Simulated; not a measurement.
**BCl2(CN) (CBCl2N): one molecule under many settings**

Aim: run BCl2(CN) (CBCl2N) under a spread of inputs, and see what each costs and gives.

Method: the settings change from run to run; program: unnamed code, Gaussian basis.

1 further run of the same task is left out (it didn't finish). Runs told in other sessions of the task aren't counted.

### Step 1. The molecule

The structure was relaxed beforehand with r2SCAN-D4/def2-SVP.

5 atoms, charge 0, spin multiplicity 1.

Atoms are counted from 1 here; the program's logs count them from 0.

Bond lengths: B1–Cl2 1.739 Å, B1–Cl3 1.739 Å, B1–C4 1.537 Å, C4–N5 1.165 Å. Angles: Cl2–B1–Cl3 121.7°, Cl2–B1–C4 119.1°, Cl3–B1–C4 119.1°, B1–C4–N5 180.0°.

### Step 2. HSE06/def2-mTZVP

This run has atoms shaken by 0.03 Å.

in.yaml

```yaml
crystal:
  periodic: [false, false, false]
  atoms:
    - {symbol: B, position_ang: [0.280133, 0.464081, -0.016412]}
    - {symbol: Cl, position_ang: [2.031074, 0.462004, 0.009085]}
    - {symbol: Cl, position_ang: [-0.656231, 1.905111, -0.020567]}
    - {symbol: C, position_ang: [-0.539650, -0.905271, -0.007405]}
    - {symbol: N, position_ang: [-1.056271, -1.857617, -0.027313]}
basis:
  gaussian: {orbitals: def2-mTZVP}
hamiltonian: {xc: {name: HSE06}}
scf: {omitted_lower_state_checks: [starts]}
```

Command:

```console
$ dft run in.yaml --threads 4 --pin off --events-out ev --progress --plain --max-ram 3916MiB
```

Log:

```text
Functional definition: HSE06
  name "HSE06"
  cite "Heyd, Scuseria & Ernzerhof, J. Chem. Phys. 118, 8207 (2003) doi:10.1063/1.1564060"
  cite "Krukau, Vydrov, Izmaylov & Scuseria, J. Chem. Phys. 125, 224106 (2006) doi:10.1063/1.2404663"
  cite "Heyd & Scuseria, J. Chem. Phys. 120, 7274 (2004) doi:10.1063/1.1668634"
  cite "Ernzerhof & Perdew, J. Chem. Phys. 109, 3313 (1998) doi:10.1063/1.476928"
  cite "Perdew, Burke & Ernzerhof, Phys. Rev. Lett. 77, 3865 (1996) doi:10.1103/PhysRevLett.77.3865"
  parent pbe
  parameter a = 0.25
  parameter omega = 0.11/bohr
  # The whole range is PBE's own exchange, as in plane waves. The composition of these papers is wPBEh.
  exchange = pbe_x - a*pbe_x_sr(omega) + a*exact_x_sr(omega)
  correlation = pbe_c
these checks for a lower state are left out or cut short: starts
954 factors; their error is unknown
71 factors; integrals over basis functions are off by at most 4.4e-7 eV
mean field evaluation 1: about -28233.7707 eV, gradient 4.5e1 eV
mean field evaluation 2: about -28224.4664 eV, gradient 7.3e1 eV
mean field evaluation 4: about -28238.2700 eV, gradient 6.2e0 eV
mean field evaluation 8: about -28238.3590 eV, gradient 1.6e-1 eV
mean field evaluation 16: about -28238.4950 eV, gradient 1.1e-4 eV
mean field -28238.49499858 eV, -1037.7455504584 hartree, gradient 3.4e-5 eV, S^2 0.000000; 0 other end points of the search recorded, 0 dependent functions left out
reference -28238.49503251 eV, -1037.7455517053 hartree; 26, 26 occupied and 75, 75 virtual orbitals, 954 factors
Total energy: -28238.49503251 eV, -1037.7455517053 hartree
Checks for a lower state left out: starts
```

Wall time 1.1 s (4 threads of Arm Neoverse V1, shared host).

### Step 3. revPBE0/cc-pVTZ

This run has charge -1, multiplicity 2, the search for lower states set to off.

in.yaml

```yaml
crystal:
  periodic: [false, false, false]
  atoms:
    - {symbol: B, position_ang: [0.254316, 0.440976, 0.006455]}
    - {symbol: Cl, position_ang: [1.992689, 0.415416, 0.055231]}
    - {symbol: Cl, position_ang: [-0.638262, 1.933521, -0.021315]}
    - {symbol: C, position_ang: [-0.513314, -0.890223, -0.013191]}
    - {symbol: N, position_ang: [-1.095429, -1.899679, -0.027180]}
basis:
  gaussian: {orbitals: cc-pVTZ}
total_charge: -1
magnetization: {spin_polarized: true, initial_magnetization: 1}
hamiltonian: {xc: {name: revPBE0}}
scf: {lower_state_search: off}
```

Launched as before.

Log, cut to the lines that bear on the results:

```text
Functional definition: revPBE0
  name "revPBE0"
  cite "Zhang & Yang, Phys. Rev. Lett. 80, 890 (1998) doi:10.1103/PhysRevLett.80.890"
  cite "Adamo & Barone, J. Chem. Phys. 110, 6158 (1999) doi:10.1063/1.478522"
  cite "Perdew, Burke & Ernzerhof, Phys. Rev. Lett. 77, 3865 (1996) doi:10.1103/PhysRevLett.77.3865"
[...]
1161 factors; their error is unknown
[...]
mean field -28247.98767752 eV, -1038.0943999752 hartree, gradient 1.2e-6 eV, S^2 0.759944; 0 other end points of the search recorded, 0 dependent functions left out
reference -28247.98770772 eV, -1038.0944010850 hartree; 27, 26 occupied and 131, 132 virtual orbitals, 1161 factors
Total energy: -28247.98770772 eV, -1038.0944010850 hartree
Checks for a lower state left out: stability, starts, cluster_reference, orbital_swaps, neighbouring_geometries, increment
```

Run time: 2.4 s. Hardware: 4 threads of Arm Neoverse V1, shared host.

⟨S²⟩ 0.760.

### Step 4. BHLYP/cc-pVDZ

Options: atoms shaken by 0.08 Å, a point charge of 2.00 e beside it.

in.yaml

```yaml
crystal:
  periodic: [false, false, false]
  atoms:
    - {symbol: B, position_ang: [0.238234, 0.342735, 0.057132]}
    - {symbol: Cl, position_ang: [1.958841, 0.457611, -0.069928]}
    - {symbol: Cl, position_ang: [-0.538093, 1.796990, -0.173715]}
    - {symbol: C, position_ang: [-0.568043, -0.865231, -0.060507]}
    - {symbol: N, position_ang: [-1.242773, -1.902310, -0.056550]}
basis:
  gaussian: {orbitals: cc-pVDZ, point_charges: [{charge: 2.00, position_ang: [6.302, -0.457, -0.524]}]}
hamiltonian: {xc: {name: BHLYP}}
scf: {omitted_lower_state_checks: [starts]}
```

Same command.

Log:

```text
Functional definition: BHLYP
  name "BHLYP"
  cite "Becke, J. Chem. Phys. 98, 1372 (1993) doi:10.1063/1.464304"
  cite "Becke, Phys. Rev. A 38, 3098 (1988) doi:10.1103/PhysRevA.38.3098"
  cite "Lee, Yang & Parr, Phys. Rev. B 37, 785 (1988) doi:10.1103/PhysRevB.37.785"
  parameter a = 0.5
  exchange = (1 - a)*b88_x + a*exact_x
  correlation = lyp_c
these checks for a lower state are left out or cut short: starts
793 factors; integrals over basis functions are off by at most 6.6e-4 eV
mean field evaluation 1: about -28246.4974 eV, gradient 2.3e1 eV
mean field evaluation 2: about -28245.3568 eV, gradient 3.3e1 eV
mean field evaluation 4: about -28247.8746 eV, gradient 1.5e0 eV
mean field evaluation 8: about -28248.2587 eV, gradient 6.4e-1 eV
mean field evaluation 16: about -28248.2598 eV, gradient 5.0e-4 eV
mean field -28248.25976033 eV, -1038.1043988340 hartree, gradient 6.3e-5 eV, S^2 0.000000; 0 other end points of the search recorded, 0 dependent functions left out
reference -28248.25989671 eV, -1038.1044038457 hartree; 26, 26 occupied and 52, 52 virtual orbitals, 793 factors
Total energy: -28248.25989671 eV, -1038.1044038457 hartree
Checks for a lower state left out: starts
```

Wall time 0.9 s (4 threads of Arm Neoverse V1, shared host).

### Step 5. RPBE/cc-pVTZ-DK

in.yaml

```yaml
crystal:
  periodic: [false, false, false]
  atoms:
    - {symbol: B, position_ang: [0.254316, 0.440976, 0.006455]}
    - {symbol: Cl, position_ang: [1.992689, 0.415416, 0.055231]}
    - {symbol: Cl, position_ang: [-0.638262, 1.933521, -0.021315]}
    - {symbol: C, position_ang: [-0.513314, -0.890223, -0.013191]}
    - {symbol: N, position_ang: [-1.095429, -1.899679, -0.027180]}
basis:
  gaussian: {orbitals: cc-pVTZ-DK}
hamiltonian: {xc: {name: RPBE}}
output: {forces: true}
```

Same command.

Log, cut to the lines that bear on the results:

```text
Functional definition: RPBE
  name "RPBE"
  cite "Hammer, Hansen & Nørskov, Phys. Rev. B 59, 7413 (1999) doi:10.1103/PhysRevB.59.7413"
  cite "Perdew, Burke & Ernzerhof, Phys. Rev. Lett. 77, 3865 (1996) doi:10.1103/PhysRevLett.77.3865"
[...]
1112 factors; their error is unknown
[...]
mean field -28329.14575256 eV, -1041.0769042218 hartree, gradient 7.0e-5 eV, S^2 0.000000; 0 other end points of the search recorded, 0 dependent functions left out
[...]
reference -28329.14578339 eV, -1041.0769053550 hartree; 26, 26 occupied and 132, 132 virtual orbitals, 1112 factors
Total energy: -28329.14578339 eV, -1041.0769053550 hartree
Relativity: scalar
Atom 0 at     0.254316     0.440976     0.006455 Å, force    -0.104678    -0.179568    -0.005033 eV/Å
Atom 1 at     1.992689     0.415416     0.055231 Å, force     0.317157    -0.014567     0.009480 eV/Å
Atom 2 at    -0.638262     1.933521    -0.021315 Å, force    -0.170842     0.266644    -0.004717 eV/Å
Atom 3 at    -0.513314    -0.890223    -0.013191 Å, force     0.192118     0.332847     0.006830 eV/Å
Atom 4 at    -1.095429    -1.899679    -0.027180 Å, force    -0.233756    -0.405356    -0.006560 eV/Å
Dipole moment:     0.247662     0.429364     0.006138 e Å
```

Run time: 1.4 s. Hardware: 4 threads of Arm Neoverse V1, shared host.

Largest force 0.468 eV/Å, dipole 2.38 D.

### Step 6. The runs in one table

```tsv
level	charge	multiplicity	geometry	functions	energy (eV)	time
HSE06/def2-mTZVP	0	1	shaken	101	-28238.495	1.1 s
revPBE0/cc-pVTZ	-1	2	relaxed	158	-28247.988	2.4 s
BHLYP/cc-pVDZ	0	1	shaken, point charge	78	-28248.260	0.9 s
RPBE/cc-pVTZ-DK	0	1	relaxed	158	-28329.146	1.4 s
```

### Step 7. Summary of results

| quantity | value |
| --- | --- |
| runs | 4 |
| quickest | BHLYP/cc-pVDZ, 0.9 s |
| slowest | revPBE0/cc-pVTZ, 2.4 s |

The runs differ in state or geometry as well as level, so their energies can't be set against each other. Run time spans a factor of 3, from BHLYP/cc-pVDZ to revPBE0/cc-pVTZ. The jobs differ in tasks and options as well as level. At the r2SCAN-D4/def2-SVP geometry and in the same state, the sound runs without point charges leave forces up to 0.47 eV/Å (RPBE/cc-pVTZ-DK).
